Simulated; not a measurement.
# CH2As (quartet): PBE, BLYP, r2SCAN, B97M-V, PBE0, B3LYP over vertical spin and charge gaps, def2-QZVPP

Aim: run CH2As (quartet) with these functionals over vertical spin and charge gaps, and hold them against the top wave-function level at the same points.

Program: an electronic-structure code, Gaussian basis. Level of theory: def2-QZVPP, all electrons in the functionals. These are calculated values, not measurements.

The runs, in order: PBE, BLYP, r2SCAN, B97M-V, PBE0, B3LYP, at charge 0, quartet; charge 0, doublet; charge 0, sextet; charge 1, triplet; charge 1, quintet.

10 further runs of the same task are left out: 10 set aside as unsound or not needed. Runs told in other sessions of the task aren't counted.

### Step 1. What is computed

The geometry is a PBE0/def2-TZVP stationary point (not a proven minimum). No spin-orbit coupling is included. The filled d shell of As may be among the frozen orbitals whatever the setting's name suggests.

4 atoms, charge 0, spin multiplicity 4.

Atoms are counted from 1 here; the program's logs count them from 0.

Bond lengths: C1–As2 1.986 Å, C1–H3 1.084 Å, C1–H4 1.084 Å. Angles: As2–C1–H3 121.0°, As2–C1–H4 121.0°, H3–C1–H4 117.9°.

No dispersion term is added; B97M-V holds VV10 nonlocal correlation. B3LYP takes the VWN-RPA correlation.

The geometry shown and the zero of energy belong to the point charge 0, quartet. The yardstick, RCCSD(T), and other wave-function levels (R restricted, U unrestricted, valence and pair active spaces) come from earlier runs.

### Step 2. PBE, charge 0, quartet

in.yaml reads:

```yaml
crystal:
  periodic: [false, false, false]
  atoms:
    - {symbol: C, position_ang: [0.000000, 0.000000, 1.660305]}
    - {symbol: As, position_ang: [0.000000, 0.000000, -0.325876]}
    - {symbol: H, position_ang: [0.000000, 0.929041, 2.219228]}
    - {symbol: H, position_ang: [0.000000, -0.929041, 2.219228]}
basis:
  gaussian: {orbitals: "def2-QZVPP.json"}
magnetization: {spin_polarized: true, initial_magnetization: 3}
hamiltonian: {xc: {name: PBE}}
output: {orbitals: {seedname: orbitals}}
```

The run is started by

```
$ dft run in.yaml --threads 1 --pin off --events-out ev --progress --plain --max-ram 2393MiB
```

Log, shortened:

```text
Functional definition: PBE
  name "PBE"
  cite "Perdew, Burke & Ernzerhof, Phys. Rev. Lett. 77, 3865 (1996) doi:10.1103/PhysRevLett.77.3865"
  parent pbe
[...]
786 factors; their error is unknown
[...]
mean field -61898.45650662 eV, -2274.7263203377 hartree, gradient 1.1e-5 eV, S^2 3.756746; 0 other end points of the search recorded, 0 dependent functions left out
reference -61898.45654407 eV, -2274.7263217138 hartree; 22, 19 occupied and 184, 187 virtual orbitals, 786 factors
Total energy: -61898.45654407 eV, -2274.7263217138 hartree
```

Run time: 5.5 s. Hardware: 1 thread of AMD EPYC 7R43, shared host.

From the report: ⟨S²⟩ of the determinant 3.757 (pure quartet: 3.75).

### Step 3. PBE, charge 0, doublet

in.yaml, as its differences from that of step 2:

```diff
@@ -9,3 +9,3 @@
   gaussian: {orbitals: "def2-QZVPP.json"}
-magnetization: {spin_polarized: true, initial_magnetization: 3}
+magnetization: {spin_polarized: true, initial_magnetization: 1}
 hamiltonian: {xc: {name: PBE}}
```

Launched as before.

Log, shortened:

```text
Functional definition: PBE
  name "PBE"
  cite "Perdew, Burke & Ernzerhof, Phys. Rev. Lett. 77, 3865 (1996) doi:10.1103/PhysRevLett.77.3865"
  parent pbe
[...]
786 factors; their error is unknown
[...]
mean field -61900.00963634 eV, -2274.7833968020 hartree, gradient 2.1e-5 eV, S^2 0.811802; 2 other end points of the search recorded, 0 dependent functions left out
reference -61900.00967006 eV, -2274.7833980412 hartree; 21, 20 occupied and 185, 186 virtual orbitals, 786 factors
Total energy: -61900.00967006 eV, -2274.7833980412 hartree
```

Run time: 7.5 s. Hardware: 1 thread of AMD EPYC 7R43, shared host.

From the report: ⟨S²⟩ of the determinant 0.812 (pure doublet: 0.75).

From charge 0, quartet: -149.9 kJ/mol.

### Step 4. PBE, charge 0, sextet

in.yaml, as its differences from that of step 3:

```diff
@@ -9,3 +9,3 @@
   gaussian: {orbitals: "def2-QZVPP.json"}
-magnetization: {spin_polarized: true, initial_magnetization: 1}
+magnetization: {spin_polarized: true, initial_magnetization: 5}
 hamiltonian: {xc: {name: PBE}}
```

Same command.

Log, shortened:

```text
Functional definition: PBE
  name "PBE"
  cite "Perdew, Burke & Ernzerhof, Phys. Rev. Lett. 77, 3865 (1996) doi:10.1103/PhysRevLett.77.3865"
  parent pbe
[...]
786 factors; their error is unknown
[...]
mean field -61892.33075759 eV, -2274.5012032128 hartree, gradient 3.7e-5 eV, S^2 8.754115; 0 other end points of the search recorded, 0 dependent functions left out
reference -61892.33079601 eV, -2274.5012046247 hartree; 23, 18 occupied and 183, 188 virtual orbitals, 786 factors
Total energy: -61892.33079601 eV, -2274.5012046247 hartree
```

Wall time 4.9 s (1 thread of AMD EPYC 7R43, shared host).

From the report: ⟨S²⟩ of the determinant 8.754 (pure sextet: 8.75).

From charge 0, quartet: +591.0 kJ/mol.

### Step 5. PBE, charge 1, triplet

in.yaml, as its differences from that of step 4:

```diff
@@ -9,3 +9,4 @@
   gaussian: {orbitals: "def2-QZVPP.json"}
-magnetization: {spin_polarized: true, initial_magnetization: 5}
+total_charge: 1
+magnetization: {spin_polarized: true, initial_magnetization: 2}
 hamiltonian: {xc: {name: PBE}}
```

The command is unchanged.

Log, shortened:

```text
Functional definition: PBE
  name "PBE"
  cite "Perdew, Burke & Ernzerhof, Phys. Rev. Lett. 77, 3865 (1996) doi:10.1103/PhysRevLett.77.3865"
  parent pbe
[...]
786 factors; their error is unknown
[...]
mean field -61890.80371641 eV, -2274.4450854847 hartree, gradient 1.3e-5 eV, S^2 2.003876; 5 other end points of the search recorded, 0 dependent functions left out
reference -61890.80375629 eV, -2274.4450869501 hartree; 21, 19 occupied and 185, 187 virtual orbitals, 786 factors
Total energy: -61890.80375629 eV, -2274.4450869501 hartree
```

Run time: 17 s. Hardware: 1 thread of AMD EPYC 7R43, shared host; peak memory 0.38 GiB.

From the report: ⟨S²⟩ of the determinant 2.004 (pure triplet: 2.00).

From charge 0, quartet: +738.4 kJ/mol.

### Step 6. PBE, charge 1, quintet

in.yaml, as its differences from that of step 5:

```diff
@@ -10,3 +10,3 @@
 total_charge: 1
-magnetization: {spin_polarized: true, initial_magnetization: 2}
+magnetization: {spin_polarized: true, initial_magnetization: 4}
 hamiltonian: {xc: {name: PBE}}
```

The command is unchanged.

Log, shortened:

```text
Functional definition: PBE
  name "PBE"
  cite "Perdew, Burke & Ernzerhof, Phys. Rev. Lett. 77, 3865 (1996) doi:10.1103/PhysRevLett.77.3865"
  parent pbe
[...]
786 factors; their error is unknown
[...]
mean field -61887.58022342 eV, -2274.3266243021 hartree, gradient 2.6e-5 eV, S^2 6.004719; 0 other end points of the search recorded, 0 dependent functions left out
reference -61887.58026556 eV, -2274.3266258507 hartree; 22, 18 occupied and 184, 188 virtual orbitals, 786 factors
Total energy: -61887.58026556 eV, -2274.3266258507 hartree
```

Wall time 6 s (1 thread of AMD EPYC 7R43, shared host).

From the report: ⟨S²⟩ of the determinant 6.005 (pure quintet: 6.00).

From charge 0, quartet: +1049.4 kJ/mol.

### Step 7. BLYP, charge 0, quartet

in.yaml, as its differences from that of step 6:

```diff
@@ -9,5 +9,3 @@
   gaussian: {orbitals: "def2-QZVPP.json"}
-total_charge: 1
-magnetization: {spin_polarized: true, initial_magnetization: 4}
-hamiltonian: {xc: {name: PBE}}
-output: {orbitals: {seedname: orbitals}}
+magnetization: {spin_polarized: true, initial_magnetization: 3}
+hamiltonian: {xc: {name: BLYP}}
```

Launched as before.

Log, shortened:

```text
Functional definition: BLYP
  name "BLYP"
  cite "Becke, Phys. Rev. A 38, 3098 (1988) doi:10.1103/PhysRevA.38.3098"
  cite "Lee, Yang & Parr, Phys. Rev. B 37, 785 (1988) doi:10.1103/PhysRevB.37.785"
[...]
786 factors; their error is unknown
[...]
mean field -61909.99877643 eV, -2275.1504909296 hartree, gradient 1.1e-5 eV, S^2 3.755101; 0 other end points of the search recorded, 0 dependent functions left out
reference -61909.99905250 eV, -2275.1505010749 hartree; 22, 19 occupied and 184, 187 virtual orbitals, 786 factors
Total energy: -61909.99905250 eV, -2275.1505010749 hartree
```

Wall time 6 s (1 thread of AMD EPYC 7R43, shared host).

From the report: ⟨S²⟩ of the determinant 3.755 (pure quartet: 3.75).

### Step 8. BLYP, charge 0, doublet

in.yaml, as its differences from that of step 7:

```diff
@@ -9,3 +9,3 @@
   gaussian: {orbitals: "def2-QZVPP.json"}
-magnetization: {spin_polarized: true, initial_magnetization: 3}
+magnetization: {spin_polarized: true, initial_magnetization: 1}
 hamiltonian: {xc: {name: BLYP}}
```

Same command.

Log, shortened:

```text
Functional definition: BLYP
  name "BLYP"
  cite "Becke, Phys. Rev. A 38, 3098 (1988) doi:10.1103/PhysRevA.38.3098"
  cite "Lee, Yang & Parr, Phys. Rev. B 37, 785 (1988) doi:10.1103/PhysRevB.37.785"
[...]
786 factors; their error is unknown
[...]
mean field -61911.68269368 eV, -2275.2123737470 hartree, gradient 4.9e-5 eV, S^2 0.778896; 5 other end points of the search recorded, 0 dependent functions left out
reference -61911.68295690 eV, -2275.2123834202 hartree; 21, 20 occupied and 185, 186 virtual orbitals, 786 factors
Total energy: -61911.68295690 eV, -2275.2123834202 hartree
```

It took 16 s on 1 thread of AMD EPYC 7R43, shared host; peak memory 0.37 GiB.

From the report: ⟨S²⟩ of the determinant 0.779 (pure doublet: 0.75).

From charge 0, quartet: -162.5 kJ/mol.

### Step 9. BLYP, charge 0, sextet

in.yaml, as its differences from that of step 8:

```diff
@@ -9,3 +9,3 @@
   gaussian: {orbitals: "def2-QZVPP.json"}
-magnetization: {spin_polarized: true, initial_magnetization: 1}
+magnetization: {spin_polarized: true, initial_magnetization: 5}
 hamiltonian: {xc: {name: BLYP}}
```

Launched as before.

Log, shortened:

```text
Functional definition: BLYP
  name "BLYP"
  cite "Becke, Phys. Rev. A 38, 3098 (1988) doi:10.1103/PhysRevA.38.3098"
  cite "Lee, Yang & Parr, Phys. Rev. B 37, 785 (1988) doi:10.1103/PhysRevB.37.785"
[...]
786 factors; their error is unknown
[...]
mean field -61903.67619882 eV, -2274.9181404878 hartree, gradient 3.3e-5 eV, S^2 8.753269; 0 other end points of the search recorded, 0 dependent functions left out
reference -61903.67647473 eV, -2274.9181506273 hartree; 23, 18 occupied and 183, 188 virtual orbitals, 786 factors
Total energy: -61903.67647473 eV, -2274.9181506273 hartree
```

Run time: 6 s. Hardware: 1 thread of AMD EPYC 7R43, shared host.

From the report: ⟨S²⟩ of the determinant 8.753 (pure sextet: 8.75).

From charge 0, quartet: +610.0 kJ/mol.

### Step 10. BLYP, charge 1, triplet

in.yaml, as its differences from that of step 9:

```diff
@@ -9,3 +9,4 @@
   gaussian: {orbitals: "def2-QZVPP.json"}
-magnetization: {spin_polarized: true, initial_magnetization: 5}
+total_charge: 1
+magnetization: {spin_polarized: true, initial_magnetization: 2}
 hamiltonian: {xc: {name: BLYP}}
```

The command is unchanged.

Log, shortened:

```text
Functional definition: BLYP
  name "BLYP"
  cite "Becke, Phys. Rev. A 38, 3098 (1988) doi:10.1103/PhysRevA.38.3098"
  cite "Lee, Yang & Parr, Phys. Rev. B 37, 785 (1988) doi:10.1103/PhysRevB.37.785"
[...]
786 factors; their error is unknown
[...]
mean field -61902.59193935 eV, -2274.8782946874 hartree, gradient 6.6e-5 eV, S^2 2.002739; 3 other end points of the search recorded, 0 dependent functions left out
reference -61902.59221174 eV, -2274.8783046975 hartree; 21, 19 occupied and 185, 187 virtual orbitals, 786 factors
Total energy: -61902.59221174 eV, -2274.8783046975 hartree
```

It took 12 s on 1 thread of AMD EPYC 7R43, shared host; peak memory 0.37 GiB.

From the report: ⟨S²⟩ of the determinant 2.003 (pure triplet: 2.00).

From charge 0, quartet: +714.7 kJ/mol.

### Step 11. BLYP, charge 1, quintet

in.yaml, as its differences from that of step 10:

```diff
@@ -10,3 +10,3 @@
 total_charge: 1
-magnetization: {spin_polarized: true, initial_magnetization: 2}
+magnetization: {spin_polarized: true, initial_magnetization: 4}
 hamiltonian: {xc: {name: BLYP}}
```

The command is unchanged.

Log, shortened:

```text
Functional definition: BLYP
  name "BLYP"
  cite "Becke, Phys. Rev. A 38, 3098 (1988) doi:10.1103/PhysRevA.38.3098"
  cite "Lee, Yang & Parr, Phys. Rev. B 37, 785 (1988) doi:10.1103/PhysRevB.37.785"
[...]
786 factors; their error is unknown
[...]
mean field -61899.14492920 eV, -2274.7516194008 hartree, gradient 8.6e-6 eV, S^2 6.003920; 0 other end points of the search recorded, 0 dependent functions left out
reference -61899.14520584 eV, -2274.7516295670 hartree; 22, 18 occupied and 184, 188 virtual orbitals, 786 factors
Total energy: -61899.14520584 eV, -2274.7516295670 hartree
```

It took 6.5 s on 1 thread of AMD EPYC 7R43, shared host.

From the report: ⟨S²⟩ of the determinant 6.004 (pure quintet: 6.00).

From charge 0, quartet: +1047.2 kJ/mol.

### Step 12. r2SCAN, charge 0, quartet

in.yaml, as its differences from that of step 11:

```diff
@@ -9,4 +9,3 @@
   gaussian: {orbitals: "def2-QZVPP.json"}
-total_charge: 1
-magnetization: {spin_polarized: true, initial_magnetization: 4}
-hamiltonian: {xc: {name: BLYP}}
+magnetization: {spin_polarized: true, initial_magnetization: 3}
+hamiltonian: {xc: {name: r2SCAN}}
```

The command is unchanged.

Log, shortened:

```text
Functional definition: r2SCAN
  name "r2SCAN"
  cite "Furness, Kaplan, Ning, Perdew & Sun, J. Phys. Chem. Lett. 11, 8208 (2020) doi:10.1021/acs.jpclett.0c02405"
  cite "Furness, Kaplan, Ning, Perdew & Sun, J. Phys. Chem. Lett. 11, 9248 (2020) doi:10.1021/acs.jpclett.0c03077"
  parent r2scan
[...]
786 factors; their error is unknown
[...]
mean field -61908.27564206 eV, -2275.0871669092 hartree, gradient 1.2e-5 eV, S^2 3.765366; 0 other end points of the search recorded, 0 dependent functions left out
reference -61908.27565647 eV, -2275.0871674389 hartree; 22, 19 occupied and 184, 187 virtual orbitals, 786 factors
Total energy: -61908.27565647 eV, -2275.0871674389 hartree
```

Run time: 13 s. Hardware: 1 thread of AMD EPYC 7R43, shared host; peak memory 0.26 GiB.

From the report: ⟨S²⟩ of the determinant 3.765 (pure quartet: 3.75).

### Step 13. r2SCAN, charge 0, doublet

in.yaml, as its differences from that of step 12:

```diff
@@ -9,3 +9,3 @@
   gaussian: {orbitals: "def2-QZVPP.json"}
-magnetization: {spin_polarized: true, initial_magnetization: 3}
+magnetization: {spin_polarized: true, initial_magnetization: 1}
 hamiltonian: {xc: {name: r2SCAN}}
```

Same command.

Log, shortened:

```text
Functional definition: r2SCAN
  name "r2SCAN"
  cite "Furness, Kaplan, Ning, Perdew & Sun, J. Phys. Chem. Lett. 11, 8208 (2020) doi:10.1021/acs.jpclett.0c02405"
  cite "Furness, Kaplan, Ning, Perdew & Sun, J. Phys. Chem. Lett. 11, 9248 (2020) doi:10.1021/acs.jpclett.0c03077"
  parent r2scan
[...]
786 factors; their error is unknown
[...]
mean field -61909.56757879 eV, -2275.1346447085 hartree, gradient 2.1e-5 eV, S^2 1.062247; 2 other end points of the search recorded, 0 dependent functions left out
reference -61909.56759287 eV, -2275.1346452260 hartree; 21, 20 occupied and 185, 186 virtual orbitals, 786 factors
Total energy: -61909.56759287 eV, -2275.1346452260 hartree
```

Run time: 20 s. Hardware: 1 thread of AMD EPYC 7R43, shared host; peak memory 0.41 GiB.

From the report: ⟨S²⟩ of the determinant 1.062 (pure doublet: 0.75).

From charge 0, quartet: -124.7 kJ/mol.

### Step 14. r2SCAN, charge 0, sextet

in.yaml, as its differences from that of step 13:

```diff
@@ -9,3 +9,3 @@
   gaussian: {orbitals: "def2-QZVPP.json"}
-magnetization: {spin_polarized: true, initial_magnetization: 1}
+magnetization: {spin_polarized: true, initial_magnetization: 5}
 hamiltonian: {xc: {name: r2SCAN}}
```

Launched as before.

Log, shortened:

```text
Functional definition: r2SCAN
  name "r2SCAN"
  cite "Furness, Kaplan, Ning, Perdew & Sun, J. Phys. Chem. Lett. 11, 8208 (2020) doi:10.1021/acs.jpclett.0c02405"
  cite "Furness, Kaplan, Ning, Perdew & Sun, J. Phys. Chem. Lett. 11, 9248 (2020) doi:10.1021/acs.jpclett.0c03077"
  parent r2scan
[...]
786 factors; their error is unknown
[...]
mean field -61902.15120796 eV, -2274.8620981075 hartree, gradient 7.8e-5 eV, S^2 8.758071; 0 other end points of the search recorded, 0 dependent functions left out
reference -61902.15122188 eV, -2274.8620986190 hartree; 23, 18 occupied and 183, 188 virtual orbitals, 786 factors
Total energy: -61902.15122188 eV, -2274.8620986190 hartree
```

Wall time 12 s (1 thread of AMD EPYC 7R43, shared host); peak memory 0.27 GiB.

From the report: ⟨S²⟩ of the determinant 8.758 (pure sextet: 8.75).

From charge 0, quartet: +590.9 kJ/mol.

### Step 15. r2SCAN, charge 1, triplet

in.yaml, as its differences from that of step 14:

```diff
@@ -9,3 +9,4 @@
   gaussian: {orbitals: "def2-QZVPP.json"}
-magnetization: {spin_polarized: true, initial_magnetization: 5}
+total_charge: 1
+magnetization: {spin_polarized: true, initial_magnetization: 2}
 hamiltonian: {xc: {name: r2SCAN}}
```

Same command.

Log, shortened:

```text
Functional definition: r2SCAN
  name "r2SCAN"
  cite "Furness, Kaplan, Ning, Perdew & Sun, J. Phys. Chem. Lett. 11, 8208 (2020) doi:10.1021/acs.jpclett.0c02405"
  cite "Furness, Kaplan, Ning, Perdew & Sun, J. Phys. Chem. Lett. 11, 9248 (2020) doi:10.1021/acs.jpclett.0c03077"
  parent r2scan
[...]
786 factors; their error is unknown
[...]
mean field -61900.35107168 eV, -2274.7959443192 hartree, gradient 3.4e-5 eV, S^2 2.008852; 3 other end points of the search recorded, 0 dependent functions left out
reference -61900.35108646 eV, -2274.7959448624 hartree; 21, 19 occupied and 185, 187 virtual orbitals, 786 factors
Total energy: -61900.35108646 eV, -2274.7959448624 hartree
```

Wall time 22 s (1 thread of AMD EPYC 7R43, shared host); peak memory 0.41 GiB.

From the report: ⟨S²⟩ of the determinant 2.009 (pure triplet: 2.00).

From charge 0, quartet: +764.6 kJ/mol.

### Step 16. r2SCAN, charge 1, quintet

in.yaml, as its differences from that of step 15:

```diff
@@ -10,3 +10,3 @@
 total_charge: 1
-magnetization: {spin_polarized: true, initial_magnetization: 2}
+magnetization: {spin_polarized: true, initial_magnetization: 4}
 hamiltonian: {xc: {name: r2SCAN}}
```

Same command.

Log, shortened:

```text
Functional definition: r2SCAN
  name "r2SCAN"
  cite "Furness, Kaplan, Ning, Perdew & Sun, J. Phys. Chem. Lett. 11, 8208 (2020) doi:10.1021/acs.jpclett.0c02405"
  cite "Furness, Kaplan, Ning, Perdew & Sun, J. Phys. Chem. Lett. 11, 9248 (2020) doi:10.1021/acs.jpclett.0c03077"
  parent r2scan
[...]
786 factors; their error is unknown
[...]
mean field -61897.37165268 eV, -2274.6864526905 hartree, gradient 6.9e-5 eV, S^2 6.009327; 0 other end points of the search recorded, 0 dependent functions left out
reference -61897.37166775 eV, -2274.6864532443 hartree; 22, 18 occupied and 184, 188 virtual orbitals, 786 factors
Total energy: -61897.37166775 eV, -2274.6864532443 hartree
```

Run time: 12 s. Hardware: 1 thread of AMD EPYC 7R43, shared host; peak memory 0.27 GiB.

From the report: ⟨S²⟩ of the determinant 6.009 (pure quintet: 6.00).

From charge 0, quartet: +1052.1 kJ/mol.

### Step 17. B97M-V, charge 0, quartet

in.yaml, as its differences from that of step 16:

```diff
@@ -9,4 +9,3 @@
   gaussian: {orbitals: "def2-QZVPP.json"}
-total_charge: 1
-magnetization: {spin_polarized: true, initial_magnetization: 4}
-hamiltonian: {xc: {name: r2SCAN}}
+magnetization: {spin_polarized: true, initial_magnetization: 3}
+hamiltonian: {xc: {name: B97M-V}}
```

Launched as before.

Log, shortened:

```text
Functional definition: B97M-V
  name "B97M-V"
  cite "Mardirossian & Head-Gordon, J. Chem. Phys. 142, 074111 (2015) doi:10.1063/1.4907719"
  cite "Becke, J. Chem. Phys. 107, 8554 (1997) doi:10.1063/1.475007"
  cite "Vydrov & Van Voorhis, J. Chem. Phys. 133, 244103 (2010) doi:10.1063/1.3521275"
  # Of w^i u^j: cxij and so on, Table III.
[...]
  gx(w, u) = cx00 + cx01*u + cx02*u^2 + (cx10 + cx11*u)*w
[...]
  gos(w, u) = cos00 + cos01*u + cos03*u^3 + cos10*w + cos32*w^3*u^2
[...]
      + integral(e_c_pw_mod_opposite_spin*gos(b97_w_opposite, b97_u_opposite)) + vv10(b, c)
786 factors; their error is unknown
[...]
mean field -61897.71558108 eV, -2274.6990918260 hartree, gradient 6.5e-5 eV, S^2 3.761972; 0 other end points of the search recorded, 0 dependent functions left out
reference -61897.71563500 eV, -2274.6990938076 hartree; 22, 19 occupied and 184, 187 virtual orbitals, 786 factors
Total energy: -61897.71563500 eV, -2274.6990938076 hartree
```

Wall time 20 s (1 thread of AMD EPYC 7R43, shared host); peak memory 0.32 GiB.

From the report: ⟨S²⟩ of the determinant 3.762 (pure quartet: 3.75).

### Step 18. B97M-V, charge 0, doublet

in.yaml, as its differences from that of step 17:

```diff
@@ -9,3 +9,3 @@
   gaussian: {orbitals: "def2-QZVPP.json"}
-magnetization: {spin_polarized: true, initial_magnetization: 3}
+magnetization: {spin_polarized: true, initial_magnetization: 1}
 hamiltonian: {xc: {name: B97M-V}}
```

Same command.

Log, shortened:

```text
Functional definition: B97M-V
  name "B97M-V"
  cite "Mardirossian & Head-Gordon, J. Chem. Phys. 142, 074111 (2015) doi:10.1063/1.4907719"
  cite "Becke, J. Chem. Phys. 107, 8554 (1997) doi:10.1063/1.475007"
  cite "Vydrov & Van Voorhis, J. Chem. Phys. 133, 244103 (2010) doi:10.1063/1.3521275"
  # Of w^i u^j: cxij and so on, Table III.
[...]
  gx(w, u) = cx00 + cx01*u + cx02*u^2 + (cx10 + cx11*u)*w
[...]
  gos(w, u) = cos00 + cos01*u + cos03*u^3 + cos10*w + cos32*w^3*u^2
[...]
      + integral(e_c_pw_mod_opposite_spin*gos(b97_w_opposite, b97_u_opposite)) + vv10(b, c)
786 factors; their error is unknown
[...]
mean field -61899.09615087 eV, -2274.7498268303 hartree, gradient 2.0e-5 eV, S^2 0.963595; 2 other end points of the search recorded, 0 dependent functions left out
reference -61899.09620210 eV, -2274.7498287127 hartree; 21, 20 occupied and 185, 186 virtual orbitals, 786 factors
Total energy: -61899.09620210 eV, -2274.7498287127 hartree
```

Run time: 27 s. Hardware: 1 thread of AMD EPYC 7R43, shared host; peak memory 0.44 GiB.

From the report: ⟨S²⟩ of the determinant 0.964 (pure doublet: 0.75).

From charge 0, quartet: -133.2 kJ/mol.

[end of part 1 of 2]
